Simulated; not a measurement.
# Monolayer SnO with one Sn vacancy in a 2 × 2 cell: what a tunnelling microscope would see

The task: relax monolayer SnO with one Sn vacancy in a 2 × 2 cell and compute the vacuum tail of its states by energy, as an STM tip samples it.

Computed with an electronic-structure code (DFT PBE+D3(BJ), scalar-relativistic, plane waves, PAW, unless a step's input says otherwise).

### Step 1. The starting structure

It takes space group Cm (No. 8, monoclinic). Conventional cell: a = 5.720 Å, b = 5.000 Å, c = 22.736 Å, α = 90.00°, β = 90.00°, γ = 90.00°. Around Sn (site symmetry m) lie 2 O at 2.15 Å. O (site symmetry 1) has 1 O at 1.80 Å and 2 Sn at 1.99 to 2.15 Å as nearest neighbours. Sn (site symmetry m) has 2 O at 1.99 Å as nearest neighbours.

Coordinates:

```cif
data_structure
_symmetry_space_group_name_H-M 'P 1'
_symmetry_Int_Tables_number 1
_cell_length_a 3.7986
_cell_length_b 3.7986
_cell_length_c 22.7355
_cell_angle_alpha 90.000
_cell_angle_beta 90.000
_cell_angle_gamma 82.315
_cell_volume 325.12
loop_
_atom_site_label
_atom_site_type_symbol
_atom_site_fract_x
_atom_site_fract_y
_atom_site_fract_z
_atom_site_occupancy
Sn1 Sn 0.00000 0.00000 0.43984 1
O1 O 0.07000 0.43000 0.49853 1
O2 O 0.43000 0.07000 0.49853 1
Sn2 Sn 0.44100 0.44100 0.56016 1
```

Free-standing sheet.

### Step 2. Relaxing the sheet and its cell in the plane

input.yaml

```yaml
crystal:
  lattice:
    - [3.79863133, 0.0, 0.0]
    - [0.50797243, 3.76451378, 0.0]
    - [0.0, 0.0, 22.7355202053]
  atoms:
    - { symbol: Sn, position: [0.0, 0.0, 0.4398403867] }
    - { symbol: O, position: [0.07, 0.43, 0.4985326957] }
    - { symbol: O, position: [0.43, 0.07, 0.4985326957] }
    - { symbol: Sn, position: [0.441, 0.441, 0.5601596133] }
basis:
  ecutwfc: 420.0
  fft_grid_basis: typed
kpoints:
  mp_grid: { grid: [9, 9, 1] }
hamiltonian:
  xc: pbe
  dispersion: d3bj
  pseudopotentials: { kind: paw }
scf:
  occupations: { method: gaussian, width: 0.05 }
output:
  forces: true
  eigenvalues: true
  stress: true
efield:
  axis: 3
  dipole_correction: true
  ramp_width: 0.04
relax:
  adjacent_minimum: "off"
  f_tol: 0.02
  max_steps: 60
  cell: { fix: [c, alpha, beta], stress_tol: 0.05 }
```

On the command line:

```
$ dft run input.yaml --threads 4 --pin off --max-ram 8847MiB --backend cpu --events-out ev --progress --plain --runs-dir out
```

The log of the run:

```text
Warning: RAYON_NUM_THREADS=4 ignored (pool sized by the plan → 4); use --threads N
Engine: dft, x86_64-unknown-linux-gnu
Pseudopotentials: kind: paw
Pseudopotential: Sn, paw, valence charge 14, recommended cutoff 420 eV (normal), Sn.paw
Pseudopotential: O, paw, valence charge 6, recommended cutoff 420 eV (normal), O.paw
Functional definition: PBE
  parameter kappa = 0.804
  parameter beta = 0.06672455060314922
  exchange = pbe_x(kappa = kappa, mu = beta*pi^2/3)
  correlation = pbe_c(beta = beta)
Crystal: 4 atoms, lattice volume = 325.118 Å³
Basis set: ecut = 420 eV, 6423 PW (Γ), exchange–correlation on 54×54×320 points (8 copies of the dense FFT grid, shifted against one another)
Bands: 24, of which v1, the nominal top of the filled ones, is band 20 counted from 1 (19 counted from 0)
Symmetry: 2 space group operations
Space group: Cm (ITA 8), of the structure as read, at distance tolerance 6.9e-5 Å
k-points: 25 of 81 (time reversal used)
Non-local potential: Sn, projectors of the file, l = 0: 2, l = 1: 2, l = 2: 2, l = 3: 2
Non-local potential: O, projectors of the file, l = 0: 2, l = 1: 2, l = 2: 1
PAW form: soft (Blöchl's): semilocal exchange-correlation on the pseudo side does not see the compensation charge
PAW one-centre angular grid: Sn, 590 points (default); XC on 64 Gauss nodes
PAW one-centre angular grid: O, 110 points (default); XC on 64 Gauss nodes
Initial density: superposition of atomic densities (neutral atoms: chi_scale 0, normalization atom), corrected by the library's trained network
Initial wavefunctions: pseudopotential atomic-orbital guess
Functional: x = pbe(κ = 0.804, μ = 0.2195149727645171), c = pbe(β = 0.06672455060314922)
SCF iter   1: F=—  HF=-13180.005290 eV  |F-HF|=—  |Δ(HF+E_count)|=         —  Δρ=6.83e-3  dr2=1.20e-1  ethr=1.77e-3  p=-0.010 e·Å  D=-5.38e-3 V/Å  ΔV_dip=0.12 eV  dr2_dipole=7.65e-4  V_vac-E_F(+/−)=3.10/2.98 eV  ⟨swp⟩=6.9  Hψ=2963  notcnv=0
efield: sawtooth ramp at fractional position 0.9800 (placed from the atoms, in the widest stretch of the axis that holds none; the zero of the levels goes with the place), width 0.0400; the density the first Hamiltonian is built on has a dipole p = -0.010 e·Å; the dipole correction subtracts the counter field D = -5.38e-3 V/Å, which shifts the + side's vacuum level by +0.12 eV against the − side's; the planar-averaged density in the ramp window peaks in size at 2.6e-6 e/Å³
preconditioner: auto → Resta (q_TF=auto, 1.924 Å⁻¹)  ε∞=1.6  [insulator: Δε(μ)=0.356 eV  Ē_g=16.793 eV  σ=0.050 eV  W_gap=1.00  n_scr=40 (ndim 8)  ℏωp=13.0 eV  f_vac=0.705  D(μ)=0.00/eV (n_scr^D=0)  ε∞_Penn≈1.6  vacuum switching on, ρ_ref=2.0e-2 e/Å³]
SCF iter   2: F=—  HF=-13180.030725 eV  |F-HF|=—  |Δ(HF+E_count)|=   2.54e-2  Δρ=1.00e-2  dr2=4.85e-1  ethr=3.01e-4  p=0.008 e·Å  D=4.17e-3 V/Å  ΔV_dip=-0.09 eV  dr2_dipole=4.31e-3  V_vac-E_F(+/−)=2.61/2.71 eV  ⟨swp⟩=3.1  Hψ=1231  notcnv=0  recentre
preconditioner: auto → LDOS  [metal: Δε(μ)=0.030 eV  Ē_g=16.736 eV  σ=0.050 eV  W_gap=0.32  n_scr=40 (ndim 8)  ℏωp=13.0 eV  f_vac=0.705  D(μ)=3.43/eV (n_scr^D=10)  β→1.0]
SCF iter   3: F=—  HF=-13179.994981 eV  |F-HF|=—  |Δ(HF+E_count)|=   3.57e-2  Δρ=4.29e-3  dr2=5.08e-2  ethr=3.01e-4  p=-0.006 e·Å  D=-3.38e-3 V/Å  ΔV_dip=0.08 eV  dr2_dipole=2.22e-4  V_vac-E_F(+/−)=3.02/2.95 eV  ⟨swp⟩=3.1  Hψ=1001  notcnv=0
SCF iter   4: F=—  HF=-13179.988720 eV  |F-HF|=—  |Δ(HF+E_count)|=   6.26e-3  Δρ=3.91e-4  dr2=4.78e-4  ethr=1.27e-4  p=-0.001 e·Å  D=-8.29e-4 V/Å  ΔV_dip=0.02 eV  dr2_dipole=3.39e-7  V_vac-E_F(+/−)=2.91/2.89 eV  ⟨swp⟩=2.2  Hψ=854  notcnv=0
SCF iter   5: F=—  HF=-13179.988813 eV  |F-HF|=—  |Δ(HF+E_count)|=   9.33e-5  Δρ=1.86e-4  dr2=1.45e-4  ethr=1.19e-6  p=-0.001 e·Å  D=-7.14e-4 V/Å  ΔV_dip=0.02 eV  dr2_dipole=4.30e-6  V_vac-E_F(+/−)=2.92/2.90 eV  ⟨swp⟩=2.0  Hψ=1160  notcnv=0
SCF iter   6: F=—  HF=-13179.988838 eV  |F-HF|=—  |Δ(HF+E_count)|=   2.44e-5  Δρ=3.60e-5  dr2=4.59e-6  ethr=3.63e-7  p=-0.002 e·Å  D=-1.05e-3 V/Å  ΔV_dip=0.02 eV  dr2_dipole=7.11e-8  V_vac-E_F(+/−)=2.93/2.91 eV  ⟨swp⟩=2.1  Hψ=813  notcnv=0
SCF iter   7: F=—  HF=-13179.988720 eV  |F-HF|=—  |Δ(HF+E_count)|=   1.17e-4  Δρ=1.28e-5  dr2=9.16e-7  ethr=1.15e-8  p=-0.002 e·Å  D=-1.10e-3 V/Å  ΔV_dip=0.02 eV  dr2_dipole=2.60e-9  V_vac-E_F(+/−)=2.93/2.91 eV  ⟨swp⟩=2.0  Hψ=1101  notcnv=0
SCF iter   8: F=—  HF=-13179.988721 eV  |F-HF|=—  |Δ(HF+E_count)|=   5.23e-7  Δρ=5.47e-6  dr2=1.62e-7  ethr=2.29e-9  p=-0.002 e·Å  D=-1.10e-3 V/Å  ΔV_dip=0.03 eV  dr2_dipole=1.42e-9  V_vac-E_F(+/−)=2.93/2.91 eV  ⟨swp⟩=3.0  Hψ=1119  notcnv=0
SCF iter   9: F=-13179.988721 eV  HF=-13179.988721 eV  |F-HF|=8.19e-10  |Δ(HF+E_count)|=   6.77e-8  Δρ=1.06e-6  dr2=4.91e-9  ethr=2.50e-10  p=-0.002 e·Å  D=-1.09e-3 V/Å  ΔV_dip=0.02 eV  dr2_dipole=3.32e-12  V_vac-E_F(+/−)=2.93/2.91 eV  ⟨swp⟩=7.5  Hψ=2676  notcnv=0
SCF 1 converged in 9 iterations: F = -13179.988721 eV  dr2 = 4.91e-9
relax step   1: F+E_penalty+E_count = -13179.98872085 eV  Δ(F+E_penalty+E_count) = +0.000e0 eV  max|allowed force component| = 7.349e0 eV/Å  Δτ_max = 0.0000 Å  P = +2.390 GPa  Ω = 325.118 Å³  fix = [c, alpha, beta]  reactions: c -0.443 GPa; alpha -1.319, beta -1.319 GPa/rad  (9 SCF iters, dr2 threshold 1.00e-7 eV, accepted)
[... from here on, the SCF cycles and remarks between the steps are left out ...]
relax step   2: F+E_penalty+E_count = -13182.90082124 eV  Δ(F+E_penalty+E_count) = -2.912e0 eV  max|allowed force component| = 2.757e0 eV/Å  Δτ_max = 0.1917 Å  P = +0.823 GPa  Ω = 326.641 Å³  energy of the carried Pulay correction = -8.289e-4 eV  fix = [c, alpha, beta]  reactions: c -0.062 GPa; alpha -0.606, beta -0.606 GPa/rad  (8 SCF iters, dr2 threshold 4.00e-7 eV, accepted)
relax step   3: F+E_penalty+E_count = -13183.60442831 eV  Δ(F+E_penalty+E_count) = -7.036e-1 eV  max|allowed force component| = 1.679e0 eV/Å  Δτ_max = 0.1958 Å  P = +1.268 GPa  Ω = 321.791 Å³  energy of the carried Pulay correction = +1.823e-3 eV  fix = [c, alpha, beta]  reactions: c +1.186 GPa; alpha -0.063, beta -0.063 GPa/rad  (8 SCF iters, dr2 threshold 4.00e-7 eV, accepted)
relax step   4: F+E_penalty+E_count = -13183.78609814 eV  Δ(F+E_penalty+E_count) = -1.817e-1 eV  max|allowed force component| = 1.294e-1 eV/Å  Δτ_max = 0.0548 Å  P = -0.112 GPa  Ω = 334.289 Å³  energy of the carried Pulay correction = -4.932e-3 eV  fix = [c, alpha, beta]  reactions: c +0.037 GPa; alpha +0.008, beta +0.008 GPa/rad  (8 SCF iters, dr2 threshold 4.00e-7 eV, accepted)
relax step   5: F+E_penalty+E_count = -13183.79386354 eV  Δ(F+E_penalty+E_count) = -7.765e-3 eV  max|allowed force component| = 1.700e-2 eV/Å  Δτ_max = 0.0151 Å  P = -0.013 GPa  Ω = 330.405 Å³  energy of the carried Pulay correction = -2.860e-3 eV  fix = [c, alpha, beta]  reactions: c -0.021 GPa; alpha -0.001, beta -0.001 GPa/rad  (6 SCF iters, dr2 threshold 4.00e-7 eV, accepted)
relax step   6: F+E_penalty+E_count = -13183.81070612 eV  Δ(F+E_penalty+E_count) = -1.684e-2 eV  max|allowed force component| = 1.748e-2 eV/Å  Δτ_max = 0.0000 Å  P = +0.060 GPa  Ω = 330.405 Å³  fix = [c, alpha, beta]  reactions: c +0.016 GPa; alpha -0.001, beta -0.001 GPa/rad  stress off target by 1.82e-1 GPa on what of the cell is left free  SCF on the basis re-selected at this cell (its energy is not comparable with the rows above)  (7 SCF iters)
relax step   7: F+E_penalty+E_count = -13183.81088679 eV  Δ(F+E_penalty+E_count) = -1.807e-4 eV  max|allowed force component| = 4.338e-3 eV/Å  Δτ_max = 0.0012 Å  P = +0.004 GPa  Ω = 331.599 Å³  energy of the carried Pulay correction = -7.549e-4 eV  fix = [c, alpha, beta]  reactions: c -0.005 GPa; alpha -0.000, beta -0.000 GPa/rad  (6 SCF iters, dr2 threshold 8.29e-8 eV, accepted)
relax step   8: F+E_penalty+E_count = -13183.81164516 eV  Δ(F+E_penalty+E_count) = -7.584e-4 eV  max|allowed force component| = 4.719e-3 eV/Å  Δτ_max = 0.0000 Å  P = +0.005 GPa  Ω = 331.599 Å³  fix = [c, alpha, beta]  reactions: c -0.006 GPa; alpha -0.000, beta -0.000 GPa/rad  stress off target by 1.26e-2 GPa on what of the cell is left free  SCF on the basis re-selected at this cell (its energy is not comparable with the rows above)  (8 SCF iters)
basis re-selected at this cell: Δ(F+E_penalty+E_count) = -7.584e-4 eV, ΔP = +0.000 GPa vs the last step (what re-selecting the basis moved, of the pressure what is left beyond the Pulay correction that the steps carried, after the strain that the cell walked since its last selection, with what the two solves' SCF thresholds leave and, on support functions, any second-order correction that the steps lacked; it is no measure of the basis error at this ecutwfc). This SCF's stress stands 1.26e-2 GPa from its target on what of the cell is left free (relax.cell.stress_tol is 5.00e-2 GPa) and its largest allowed force component is 4.72e-3 eV/Å (relax.f_tol is 2.00e-2 eV/Å): within both
SCF converged after 8 iterations
Free energy (F): -13183.811645 eV
Harris-Foulkes:  -13183.811645 eV  (|F-HF|=5.46e-11)
Internal energy: -13183.811645 eV  (E = F + TS)
E sigma→0 (E₀):  -13183.811645 eV
Fermi energy:    -0.858496 eV
Dipole field:    D = -0.000007 V/Å  (p = -0.000013 e·Å, saw-weighted, corrected)
Work function:   Φ+ = 3.8643 eV   Φ− = 3.8642 eV
Levels:          The Fermi level and band energies are counted from a zero that moves with the ramp; work functions are not
--- Per-component energies (eV) ---
  E_band       = -621.351952
  E_kinetic    = 722.301303
  E_local      = -28723.007852  (includes V_loc(G=0)·N_el)
  E_nonlocal   = 31.723244
  E_hartree    = 14253.484268
  E_xc         = -912.400541
  E_vxc        = -379.587779  (∫ρ·V_xc dr)
  E_paw        = -8587.549925  (= ΣΔE_a)
  E_vpaw       = -779.754143  (= ΣTr[D̂ρ^β])
  E_aug_tail   = 0.004811  (compensation charges beyond the density's cutoff)
  E_efield     = 0.000000  (sawtooth field / dipole correction)
  E_vefield    = -0.000005  (∫n·V_field dr)
  E_ewald      = 10032.182244
  E_disp       = -0.549198  (pairwise vdW)
  E_smearing   = -0.000000  (= −TS)
  E_closure    = -0.000000  (closes the sum)
  Σ components = -13183.811645   (vs F -13183.811645, Δ=0.00e0)
--- Forces (eV/Å), atoms counted from 1 ---
  atom   1  Sn     0.00006257     0.00005469     0.00471865
  atom   2  O     -0.00007840    -0.00048520    -0.00020409
  atom   3  O     -0.00049133    -0.00001281    -0.00020409
  atom   4  Sn     0.00050719     0.00044335    -0.00431066
  max |Σ_I F_I| component: 1.75e-7 eV/Å
--- Stress (GPa, compression-positive) ---
        0.009674      -0.002568       0.000254
       -0.002568       0.010367       0.000222
        0.000254       0.000222      -0.006351
  P = ⅓ Tr σ = 0.0046 GPa (0.046 kbar)
--- Band table (eV; the first three rows and the last of 25) ---
  k-point 0: bands = ["-22.9730", "-22.6149", "-22.5700", "-22.5699", "-22.5611", "-22.5289", "-22.5229", "-22.4938", "-22.4885", "-22.4885", "-21.0390", "-18.5387", "-9.2886", "-7.0331", "-7.0328", "-6.1058", "-4.4547", "-4.0440", "-4.0419", "-2.4482", "0.7307", "0.8218", "2.8585", "2.8716"]
  k-point 1: bands = ["-22.9672", "-22.6127", "-22.5717", "-22.5697", "-22.5637", "-22.5365", "-22.5271", "-22.5190", "-22.4888", "-22.4807", "-20.9387", "-18.5963", "-9.2585", "-7.0342", "-6.9560", "-6.2607", "-4.6061", "-4.1515", "-4.0145", "-2.4313", "1.0171", "1.0686", "2.6665", "2.9959"]
  k-point 2: bands = ["-22.9510", "-22.6528", "-22.5760", "-22.5739", "-22.5701", "-22.5682", "-22.5222", "-22.5081", "-22.4902", "-22.4776", "-20.6706", "-18.7702", "-9.1621", "-6.9715", "-6.7497", "-6.7308", "-4.8727", "-4.4552", "-3.9329", "-2.4076", "1.5989", "1.7092", "1.8154", "3.1021"]
  k-point 24: bands = ["-22.9075", "-22.8988", "-22.5812", "-22.5808", "-22.5468", "-22.5463", "-22.4837", "-22.4819", "-22.4670", "-22.4661", "-19.4521", "-19.3733", "-9.8124", "-9.7307", "-6.3368", "-6.1964", "-3.5577", "-3.4151", "-3.1295", "-2.9945", "0.6856", "0.8512", "2.7602", "2.8555"]
--- Relaxed structure (6 steps of the walk, 6 accepted, 2 SCFs on fresh bases) ---
  F+E_penalty+E_count = -13183.81164516 eV   max|allowed force component| = 4.719e-3 eV/Å   (the final SCF, on the basis selected at the relaxed cell)
  cell:  # Å, volume = 331.5992 Å³
    - [3.8104758197273108, -0.2556258778760079, 9.961318793735613e-82]
    - [0.25622637143163995, 3.810435488070803, 3.0501193326599735e-81]
    - [5.962035928532234e-81, 1.7616484816662697e-80, 22.7355202053]
  atoms:
    - { symbol: Sn, position: [-0.014747484801334861, -0.014747484801334868, 0.44724273751411486] }
    - { symbol: O, position: [-0.014746539236956926, 0.4852678903057814, 0.4992666787508256] }
    - { symbol: O, position: [0.48526789030578127, -0.014746539236956901, 0.4992666787508256] }
    - { symbol: Sn, position: [0.48522613373251033, 0.4852261337325105, 0.5512892963842335] }
```

Wall time 45 s (4 threads of Intel Xeon Platinum 8488C (Sapphire Rapids), shared host); peak memory 0.74 GiB.

Relaxation path:

| step | energy from step 1 (eV/cell) | largest force component (eV/Å) |
| --- | --- | --- |
| 1 | 0.0000 | 7.3491 |
| 2 | -2.9121 | 2.7573 |
| 3 | -3.6157 | 1.6792 |
| 4 | -3.7974 | 0.1294 |
| 5 | -3.8051 | 0.0170 |
| 6 | -3.8220 | 0.0175 |
| 7 | -3.8222 | 0.0043 |
| 8 | -3.8229 | 0.0047 |

Step 1 is the start. Steps 6, 8 each repeat the geometry before them on a plane-wave basis chosen anew, so the energy can jump there without any move.

|  | before | after | change |
| --- | --- | --- | --- |
| a (Å) | 3.799 | 3.819 | +0.5 % |
| b (Å) | 3.799 | 3.819 | +0.5 % |
| γ (°) | 82.32 | 89.99 | +9.3 % |
| thickness between outer atoms (Å) | 2.736 | 2.366 | -13.5 % |

The cell repeats along c, and a dipole correction in the vacuum removes the field between the copies.

This gives gap on the mesh 3.09 eV.

### Step 3. The cell for the images

Sn vacancy before relaxation. Layers, bottom to top:

| plane | atoms per cell | height over the lowest (Å) |
| --- | --- | --- |
| 1 | Sn4 | 0.00 |
| 2 | O8 | 1.18 |
| 3 | Sn3 | 2.37 |

(Continued in part 2 of 3.)
